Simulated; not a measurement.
# In3Sb: energy over two strains

A grid of calculations on In3Sb (Pm-3m, No. 221; 4 atoms in the cell), to see where the energy is lowest and how it rises around there.

Computed with an electronic-structure code (DFT LDA, scalar-relativistic, plane waves, PAW, unless a step's input says otherwise).

1 further run of the same task is left out (set aside as unsound or not needed). Runs told in other sessions of the task aren't counted.

**1. The system as given**

Symmetry: Pm-3m, No. 221, cubic system. Conventional cell: a = 4.674 Å, b = 4.674 Å, c = 4.674 Å, α = 90.00°, β = 90.00°, γ = 90.00°. In (site symmetry 4/mmm) has 8 In at 3.30 Å and 4 Sb at 3.30 Å in its first shell of neighbours. Sb (site symmetry m-3m) is surrounded by 12 In at 3.30 Å.

Structure file:

```
CELL_PARAMETERS angstrom
4.67393 0.00000 0.00000
0.00000 4.67393 0.00000
0.00000 0.00000 4.67393
ATOMIC_POSITIONS crystal
In 0.50000 0.50000 0.00000
In 0.50000 0.00000 0.50000
In 0.00000 0.50000 0.50000
Sb 0.00000 0.00000 0.00000
```

It goes back to an entry of the Materials Project, which need not be the stable form.

This cell was relaxed beforehand with the same method: volume 25.53 Å³/atom, gap on the mesh none (metal).

**2. The zero of the map**

Input file input.yaml:

```yaml
crystal:
  lattice:
    - [4.6739291753, 0.0, 0.0]
    - [0.0, 4.6739291753, 0.0]
    - [0.0, 0.0, 4.6739291753]
  atoms:
    - { symbol: In, position: [0.5, 0.5, 0.0] }
    - { symbol: In, position: [0.5, 0.0, 0.5] }
    - { symbol: In, position: [0.0, 0.5, 0.5] }
    - { symbol: Sb, position: [0.0, 0.0, 0.0] }
basis:
  ecutwfc: 420
kpoints:
  mp_grid: { grid: [8, 8, 8] }
hamiltonian:
  xc: lda
  pseudopotentials: { kind: paw, paw: { folder: soft_1 } }
scf:
  occupations: { method: gaussian, width: 0.15 }
output:
  forces: true
  stress: true
  eigenvalues: true
  write_density: true
  write_potential: true
  elf: true
  volumetric_format: npy
```

Run with:

```bash
dft run input.yaml --threads 2 --pin off --max-ram 4096MiB --backend cpu --events-out ev --progress --plain --runs-dir out
```

What it wrote (excerpt; [...] marks lines left out):

```text
Warning: <dir> the record states the generating functional pbe (its physics header spells it `PBE`), which answers neither for hamiltonian.xc's functional nor for the lda family's — results may be inconsistent (PPs are generated against a specific XC)
[...]
Warning: RAYON_NUM_THREADS=2 ignored (pool sized by the plan → 2); use --threads N
[...]
Pseudopotentials: kind: paw
Pseudopotential: In, paw, valence charge 13, recommended cutoff 420 eV (normal), <dir>
Pseudopotential: Sb, paw, valence charge 15, recommended cutoff 420 eV (normal), <dir>
Functional definition: SPW92
[...]
Crystal: 4 atoms, lattice volume = 102.105 Å³
Basis set: ecut = 420 eV, 2007 PW (Γ)
Bands: 33, of which v1, the nominal top of the filled ones, is band 27 counted from 1 (26 counted from 0)
Symmetry: 48 space group operations
Space group: Pm-3m (ITA 221), of the structure as read, at distance tolerance 4.7e-5 Å
k-points: 35 of 512
[...]
SCF iter   1: F=—  HF=-22707.625748 eV  |F-HF|=—  |Δ(HF+E_count)|=         —  Δρ=1.65e-2  dr2=5.74e-1  ethr=3.10e-3  ⟨swp⟩=7.1  Hψ=4769  notcnv=0  defer=3
[...]
SCF iter   8: F=-22707.410450 eV  HF=-22707.410450 eV  |F-HF|=9.80e-9  |Δ(HF+E_count)|=   2.40e-7  Δρ=3.29e-6  dr2=1.49e-8  ethr=1.85e-10  ⟨swp⟩=14.3  Hψ=9770  notcnv=0
[...]
SCF converged after 8 iterations
Free energy (F): -22707.410450 eV
[...]
E sigma→0 (E₀):  -22707.397770 eV
Entropy (-TS):   -0.025361 eV (-6.340 meV/atom)
Fermi energy:    10.760501 eV
[...]
--- Forces (eV/Å), atoms counted from 1 ---
  atom   1  In     0.00000000    -0.00000000     0.00000000
  atom   2  In     0.00000000    -0.00000000    -0.00000000
  atom   3  In     0.00000000    -0.00000000    -0.00000000
  atom   4  Sb    -0.00000000    -0.00000000    -0.00000000
[...]
--- Stress (GPa, compression-positive) ---
       -0.196374       0.000000       0.000000
        0.000000      -0.196374       0.000000
        0.000000      -0.000000      -0.196374
  P = ⅓ Tr σ = -0.1964 GPa (-1.964 kbar)
--- Band table (eV; the first three rows and the last of 35) ---
[...]
```

It took 1.3 s on 2 threads of AMD EPYC 9R45 (Zen 5), shared host; peak memory 0.46 GiB.

Density in a lattice plane of the grid's cell (edges 4.67 and 4.67 Å, at 0.000 of the third edge), which holds In and Sb.

Ten even steps from ' ' (0.05 e/Å³) to '@' (15.66 e/Å³):
```
%%**==::                                  ::==**
==--::..                                  ..::--
....                                          ..
                                                
                                                
                                                
                      ......                    
                  ..::------::..                
                  ..--++++++--..                
                  ::==++**++==::                
                  ..--++++++--..                
                  ..::------::..                
                      ......                    
                                                
                                                
                                                
....                                          ..
==--::..                                  ..::--
%%**==::                                  ::==**
@@%%++::                                  ::++%%
```
Columns run along the first of these edges and rows up along the second, over one cell in 24 and 20 even steps from the bottom left corner. Atoms in the plane (fractional): In at (0.50, 0.50), Sb at (0.00, 0.00).

ELF in the same plane.

Ten even steps from '0' (0.01) to '9' (0.49):
```
101478997421112479987410
224689996422222469998642
557899975433333457999875
888999865444444456899988
999997655555555555679999
998865555555555555556889
665545555554445555554556
333344555431113455544333
112245555300000355554221
111245555200000255554211
112245555300000355554221
333344555431113455544333
665545555554445555554556
998865555555555555556889
999997655555555555679999
888999865444444456899988
557899975433333457999875
224689996422222469998642
101478997421112479987410
211368997421112479986311
```
Columns run along the first of these edges and rows up along the second, over one cell in 24 and 20 even steps from the bottom left corner. Atoms in the plane (fractional): In at (0.50, 0.50), Sb at (0.00, 0.00).

Both are smooth fields of the valence electrons: close to the nuclei they are not physical.

The highest ELF values outside the cores: 0.49 beside Sb, off the lines to its neighbours, 1.3 Å from Sb.

**3. The grid**

The energy is mapped over two homogeneous strains (x along [1 0 0], y along [0 1 0], z along [0 0 1] of the conventional cell).

First coordinate, engineering shear strain xz: 9 values from −22.0 %. Second coordinate, engineering shear strain yz: 9 values from −22.0 %.

Nothing else is relaxed (symmetry fixes all fractional coordinates). Energies count from the relaxed crystal. Points are written as (first, second).

Of the runs on the grid, 8 are shown in the steps below; the others differ only in the two coordinates.

**4. The run at (−11.0 %, 0.0 %)**

Edit input.yaml of step 2 so:

```diff
@@ -2,5 +2,5 @@
   lattice:
-    - [4.6739291753, 0.0, 0.0]
+    - [4.6739291753, 0.0, -0.2570661046]
     - [0.0, 4.6739291753, 0.0]
-    - [0.0, 0.0, 4.6739291753]
+    - [-0.2570661046, 0.0, 4.6739291753]
   atoms:
@@ -23,5 +23 @@
   eigenvalues: true
-  write_density: true
-  write_potential: true
-  elf: true
-  volumetric_format: npy
```

Run with:

```bash
dft run input.yaml --threads 2 --pin off --max-ram 4096MiB --backend cpu --events-out ev --progress --plain --runs-dir out
```

What it wrote (excerpt; [...] marks lines left out):

```text
Warning: <dir> the record states the generating functional pbe (its physics header spells it `PBE`), which answers neither for hamiltonian.xc's functional nor for the lda family's — results may be inconsistent (PPs are generated against a specific XC)
[...]
Warning: RAYON_NUM_THREADS=2 ignored (pool sized by the plan → 2); use --threads N
[...]
[... 4 set-up lines as earlier in the session ...]
[...]
Crystal: 4 atoms, lattice volume = 101.796 Å³
Basis set: ecut = 420 eV, 1971 PW (Γ)
Bands: 33, of which v1, the nominal top of the filled ones, is band 27 counted from 1 (26 counted from 0)
Symmetry: 8 space group operations
Space group: Cmmm (ITA 65), of the structure as read, at distance tolerance 4.7e-5 Å
k-points: 105 of 512
[...]
SCF iter   1: F=—  HF=-22707.589175 eV  |F-HF|=—  |Δ(HF+E_count)|=         —  Δρ=1.66e-2  dr2=5.56e-1  ethr=3.10e-3  ⟨swp⟩=7.2  Hψ=14388  notcnv=0  defer=5
[...]
SCF iter   8: F=-22707.377342 eV  HF=-22707.377342 eV  |F-HF|=8.98e-9  |Δ(HF+E_count)|=   2.66e-7  Δρ=3.44e-6  dr2=1.42e-8  ethr=1.85e-10  ⟨swp⟩=10.3  Hψ=17151  notcnv=0
[...]
SCF converged after 8 iterations
Free energy (F): -22707.377342 eV
[...]
E sigma→0 (E₀):  -22707.367398 eV
Entropy (-TS):   -0.019888 eV (-4.972 meV/atom)
Fermi energy:    10.824611 eV
[...]
--- Forces (eV/Å), atoms counted from 1 ---
  atom   1  In     0.00000000     0.00000000     0.00000000
  atom   2  In     0.00000000     0.00000000    -0.00000000
  atom   3  In     0.00000000     0.00000000     0.00000000
  atom   4  Sb     0.00000000     0.00000000     0.00000000
[...]
--- Stress (GPa, compression-positive) ---
        0.478701       0.000000       1.045756
        0.000000       0.126568      -0.000000
        1.045756      -0.000000       0.478701
  P = ⅓ Tr σ = 0.3613 GPa (3.613 kbar)
--- Band table (eV; the first three rows and the last of 105) ---
[...]
```

Run time: 2.7 s. Hardware: 2 threads of AMD EPYC 9R45 (Zen 5), shared host; peak memory 0.57 GiB.

On the map this point reads 8 meV/atom.

**5. Grid point (−11.0 %, −11.0 %)**

Edit input.yaml of step 4 so:

```diff
@@ -3,4 +3,4 @@
     - [4.6739291753, 0.0, -0.2570661046]
-    - [0.0, 4.6739291753, 0.0]
-    - [-0.2570661046, 0.0, 4.6739291753]
+    - [0.0, 4.6739291753, -0.2570661046]
+    - [-0.2570661046, -0.2570661046, 4.6739291753]
   atoms:
```

Run with:

```bash
dft run input.yaml --threads 2 --pin off --max-ram 4096MiB --backend cpu --events-out ev --progress --plain --runs-dir out
```

What it wrote (excerpt; [...] marks lines left out):

```text
[...]
SCF converged after 8 iterations
Free energy (F): -22707.323619 eV
[...]
E sigma→0 (E₀):  -22707.313343 eV
Entropy (-TS):   -0.020553 eV (-5.138 meV/atom)
Fermi energy:    10.924366 eV
[...]
--- Forces (eV/Å), atoms counted from 1 ---
  atom   1  In     0.00000000     0.00000000     0.00000000
  atom   2  In     0.00000000     0.00000000     0.00000000
  atom   3  In     0.00000000     0.00000000     0.00000000
  atom   4  Sb     0.00000000     0.00000000     0.00000000
[...]
--- Stress (GPa, compression-positive) ---
        0.861793      -0.577708       1.197779
       -0.577708       0.861793       1.197779
        1.197779       1.197779       0.897487
  P = ⅓ Tr σ = 0.8737 GPa (8.737 kbar)
--- Band table (eV; the first three rows and the last of 150) ---
[...]
```

Run time: 3.8 s. Hardware: 2 threads of AMD EPYC 9R45 (Zen 5), shared host; peak memory 0.65 GiB.

On the map this point reads 22 meV/atom.

**6. The run at (−16.5 %, 0.0 %)**

Edit input.yaml of step 5 so:

```diff
@@ -2,5 +2,5 @@
   lattice:
-    - [4.6739291753, 0.0, -0.2570661046]
-    - [0.0, 4.6739291753, -0.2570661046]
-    - [-0.2570661046, -0.2570661046, 4.6739291753]
+    - [4.6739291753, 0.0, -0.385599157]
+    - [0.0, 4.6739291753, 0.0]
+    - [-0.385599157, 0.0, 4.6739291753]
   atoms:
```

Run with:

```bash
dft run input.yaml --threads 2 --pin off --max-ram 4096MiB --backend cpu --events-out ev --progress --plain --runs-dir out
```

What it wrote (excerpt; [...] marks lines left out):

```text
[...]
SCF converged after 8 iterations
Free energy (F): -22707.319476 eV
[...]
E sigma→0 (E₀):  -22707.310153 eV
Entropy (-TS):   -0.018646 eV (-4.662 meV/atom)
Fermi energy:    10.872502 eV
[...]
--- Forces (eV/Å), atoms counted from 1 ---
  atom   1  In    -0.00000000     0.00000000    -0.00000000
  atom   2  In     0.00000000     0.00000000    -0.00000000
  atom   3  In     0.00000000     0.00000000     0.00000000
  atom   4  Sb    -0.00000000     0.00000000    -0.00000000
[...]
--- Stress (GPa, compression-positive) ---
        1.640170       0.000000       2.242434
        0.000000       0.061496      -0.000000
        2.242434      -0.000000       1.640170
  P = ⅓ Tr σ = 1.1139 GPa (11.139 kbar)
--- Band table (eV; the first three rows and the last of 105) ---
[...]
```

Run time: 2.7 s. Hardware: 2 threads of AMD EPYC 9R45 (Zen 5), shared host; peak memory 0.57 GiB.

On the map this point reads 23 meV/atom.

**7. The run at (−16.5 %, −11.0 %)**

Edit input.yaml of step 6 so:

```diff
@@ -3,4 +3,4 @@
     - [4.6739291753, 0.0, -0.385599157]
-    - [0.0, 4.6739291753, 0.0]
-    - [-0.385599157, 0.0, 4.6739291753]
+    - [0.0, 4.6739291753, -0.2570661046]
+    - [-0.385599157, -0.2570661046, 4.6739291753]
   atoms:
```

Run with:

```bash
dft run input.yaml --threads 2 --pin off --max-ram 4096MiB --backend cpu --events-out ev --progress --plain --runs-dir out
```

What it wrote (excerpt; [...] marks lines left out):

```text
Warning: <dir> the record states the generating functional pbe (its physics header spells it `PBE`), which answers neither for hamiltonian.xc's functional nor for the lda family's — results may be inconsistent (PPs are generated against a specific XC)
[...]
Warning: RAYON_NUM_THREADS=2 ignored (pool sized by the plan → 2); use --threads N
[...]
[... 4 set-up lines as earlier in the session ...]
[...]
Crystal: 4 atoms, lattice volume = 101.101 Å³
Basis set: ecut = 420 eV, 1965 PW (Γ)
Bands: 33, of which v1, the nominal top of the filled ones, is band 27 counted from 1 (26 counted from 0)
Symmetry: 2 space group operations
Space group: P-1 (ITA 2), of the structure as read, at distance tolerance 4.7e-5 Å
k-points: 260 of 512
[...]
SCF iter   1: F=—  HF=-22707.476334 eV  |F-HF|=—  |Δ(HF+E_count)|=         —  Δρ=1.71e-2  dr2=5.43e-1  ethr=3.10e-3  ⟨swp⟩=7.2  Hψ=35747  notcnv=0  defer=12
[...]
SCF iter   8: F=-22707.265076 eV  HF=-22707.265076 eV  |F-HF|=6.40e-9  |Δ(HF+E_count)|=   2.18e-7  Δρ=3.14e-6  dr2=1.09e-8  ethr=1.85e-10  ⟨swp⟩=10.3  Hψ=42934  notcnv=0
[...]
SCF converged after 8 iterations
Free energy (F): -22707.265076 eV
[...]
E sigma→0 (E₀):  -22707.255570 eV
Entropy (-TS):   -0.019012 eV (-4.753 meV/atom)
Fermi energy:    11.007768 eV
[...]
--- Forces (eV/Å), atoms counted from 1 ---
  atom   1  In     0.00000000     0.00000000     0.00000000
  atom   2  In     0.00000000     0.00000000     0.00000000
  atom   3  In     0.00000000     0.00000000     0.00000000
  atom   4  Sb     0.00000000     0.00000000     0.00000000
[...]
--- Stress (GPa, compression-positive) ---
        1.767624      -1.015587       2.116984
       -1.015587       0.930906       1.378052
        2.116984       1.378052       1.972953
  P = ⅓ Tr σ = 1.5572 GPa (15.572 kbar)
--- Band table (eV; the first three rows and the last of 260) ---
[...]
```

It took 6.3 s on 2 threads of AMD EPYC 9R45 (Zen 5), shared host; peak memory 0.83 GiB.

That is 36 meV/atom from the zero.

**8. The run at (−5.5 %, 0.0 %)**

Edit input.yaml of step 7 so:

```diff
@@ -2,5 +2,5 @@
   lattice:
-    - [4.6739291753, 0.0, -0.385599157]
-    - [0.0, 4.6739291753, -0.2570661046]
-    - [-0.385599157, -0.2570661046, 4.6739291753]
+    - [4.6739291753, 0.0, -0.1285330523]
+    - [0.0, 4.6739291753, 0.0]
+    - [-0.1285330523, 0.0, 4.6739291753]
   atoms:
@@ -23 +23,5 @@
   eigenvalues: true
+  write_density: true
+  write_potential: true
+  elf: true
+  volumetric_format: npy
```

Run with:

```bash
dft run input.yaml --threads 2 --pin off --max-ram 4096MiB --backend cpu --events-out ev --progress --plain --runs-dir out
```

What it wrote:

```text
[... 35 lines left out ...]
SCF 1 converged in 8 iterations: F = -22707.404333 eV  dr2 = 1.01e-8
SCF converged after 8 iterations
Free energy (F): -22707.404333 eV
Harris-Foulkes:  -22707.404333 eV  (|F-HF|=5.54e-9)
Internal energy: -22707.383759 eV  (E = F + TS)
E sigma→0 (E₀):  -22707.394046 eV
Entropy (-TS):   -0.020574 eV (-5.143 meV/atom)
Fermi energy:    10.795821 eV
--- Per-component energies (eV) ---
  E_band       = -198.970734
  E_kinetic    = 817.916496
  E_local      = -4405.270033  (includes V_loc(G=0)·N_el)
  E_nonlocal   = 1382.913259
  E_hartree    = 1775.821617
  E_xc         = -529.469066
  E_vxc        = -368.360476  (∫ρ·V_xc dr)
  E_paw        = -16591.946527  (= ΣΔE_a)
  E_vpaw       = -1177.815858  (= ΣTr[D̂ρ^β])
  E_aug_tail   = 0.000350  (compensation charges beyond the density's cutoff)
  E_ewald      = -5158.762270
  E_core_change = 1.412415  (= ΣΔE_core)
  E_smearing   = -0.020574  (= −TS)
  E_closure    = 0.000000  (closes the sum)
  Σ components = -22707.404333   (vs F -22707.404333, Δ=0.00e0)
--- Forces (eV/Å), atoms counted from 1 ---
  atom   1  In     0.00000000     0.00000000     0.00000000
  atom   2  In     0.00000000     0.00000000    -0.00000000
  atom   3  In    -0.00000000     0.00000000     0.00000000
  atom   4  Sb     0.00000000     0.00000000    -0.00000000
  max |Σ_I F_I| component: 1.18e-29 eV/Å
--- Stress (GPa, compression-positive) ---
       -0.079375       0.000000       0.379236
        0.000000      -0.037440      -0.000000
        0.379236      -0.000000      -0.079375
  P = ⅓ Tr σ = -0.0654 GPa (-0.654 kbar)
--- Band table (eV; the first three rows and the last of 105) ---
  k-point 0: bands = ["-18.0187", "-18.0147", "-18.0093", "-17.9995", "-17.9972", "-3.9183", "-3.9102", "-3.8899", "-3.8803", "-3.7405", "-3.7331", "-3.5956", "-3.5894", "-3.5520", "-3.4935", "-3.4806", "-3.4039", "-3.3546", "-3.3505", "-3.3310", "-0.3065", "5.4486", "7.5285", "7.6072", "7.6858", "8.4635", "8.4999", "12.7434", "13.2001", "13.5300", "14.4733", "14.7693", "15.2164"]
  k-point 1: bands = ["-18.0187", "-18.0147", "-18.0091", "-17.9995", "-17.9972", "-3.9011", "-3.9007", "-3.8733", "-3.8692", "-3.7371", "-3.7221", "-3.5970", "-3.5915", "-3.5565", "-3.4987", "-3.4867", "-3.4143", "-3.3750", "-3.3537", "-3.3524", "-0.2127", "5.0294", "7.0301", "7.7256", "7.7368", "8.5529", "9.6946", "12.4237", "12.9293", "13.2067", "14.0810", "14.5392", "14.6961"]
  k-point 2: bands = ["-18.0186", "-18.0147", "-18.0086", "-17.9995", "-17.9971", "-3.8857", "-3.8544", "-3.8264", "-3.8258", "-3.7305", "-3.6889", "-3.5998", "-3.5971", "-3.5686", "-3.5291", "-3.4894", "-3.4451", "-3.4360", "-3.4143", "-3.3525", "0.0572", "4.0488", "6.8209", "8.0641", "8.1117", "8.7917", "11.1322", "11.9467", "12.0509", "12.5319", "13.1228", "14.6381", "14.6430"]
  k-point 104: bands = ["-18.0183", "-18.0155", "-18.0066", "-18.0003", "-17.9958", "-3.8845", "-3.8187", "-3.7808", "-3.7691", "-3.7616", "-3.7385", "-3.6950", "-3.5589", "-3.5512", "-3.5391", "-3.5241", "-3.5148", "-3.4121", "-3.3901", "-3.3604", "2.1055", "5.9318", "6.2408", "6.3320", "6.3762", "6.4258", "6.5333", "7.3270", "16.2246", "16.5012", "16.7939", "18.7056", "19.1438"]
```

Wall time 3.5 s (2 threads of AMD EPYC 9R45 (Zen 5), shared host); peak memory 0.57 GiB.

The maps below are laid out on this run's own conventional cell (a, b, c = 6.428, 6.792, 4.674 Å).

Density in a lattice plane of the grid's cell (edges 6.43 and 6.79 Å, at 0.000 of the third edge), which holds In and Sb.

Ten even steps from '0' (0.06 e/Å³) to '9' (15.66 e/Å³):
```
6410000001343100000014
1100000000111000000001
0000000000000000000000
0000000000000000000000
0000000000000000000000
0000000000000000000000
0000000000000000000000
1100000000111000000001
4310000001464100000013
6520000002797200000025
4310000001464100000013
1100000000111000000001
0000000000000000000000
0000000000000000000000
0000000000000000000000
0000000000000000000000
0000000000000000000000
1100000000111000000001
6410000001343100000014
9720000002565200000027
```
Columns run along the first of these edges and rows up along the second, over one cell in 22 and 20 even steps from the bottom left corner. Atoms in the plane (fractional): In at (1.00, 0.50), In at (0.50, 1.00), Sb at (0.00, 0.00), Sb at (0.50, 0.50).

ELF in the same plane.

Ten even steps from '0' (0.02) to '9' (0.48):
```
1158985554000455589851
5689964555434555469986
9999743445555544347999
9986321234444432123689
6543211234565432112345
4443212368999863212344
5554434799999997434455
3455546998656899645554
0045558985111589855540
0025568973020379865520
0045558985111589855540
3455546998656899645554
5554434799999997434455
4443212368999863212344
6543211234565432112345
9986321234444432123689
9999743445555544347999
5689964555434555469986
1158985554000455589851
2037986552000255689730
```
Columns run along the first of these edges and rows up along the second, over one cell in 22 and 20 even steps from the bottom left corner. Atoms in the plane (fractional): In at (1.00, 0.50), In at (0.50, 1.00), Sb at (0.00, 0.00), Sb at (0.50, 0.50).

Both are smooth fields of the valence electrons: close to the nuclei they are not physical.

Maxima of ELF outside the ion cores: 0.50 beside Sb, off the lines to its neighbours, 1.3 Å from Sb; 0.48 on the Sb–In line, 1.3 Å from Sb.

Energy on the map's scale: 1.5 meV/atom.

(Continued in part 2 of 2.)
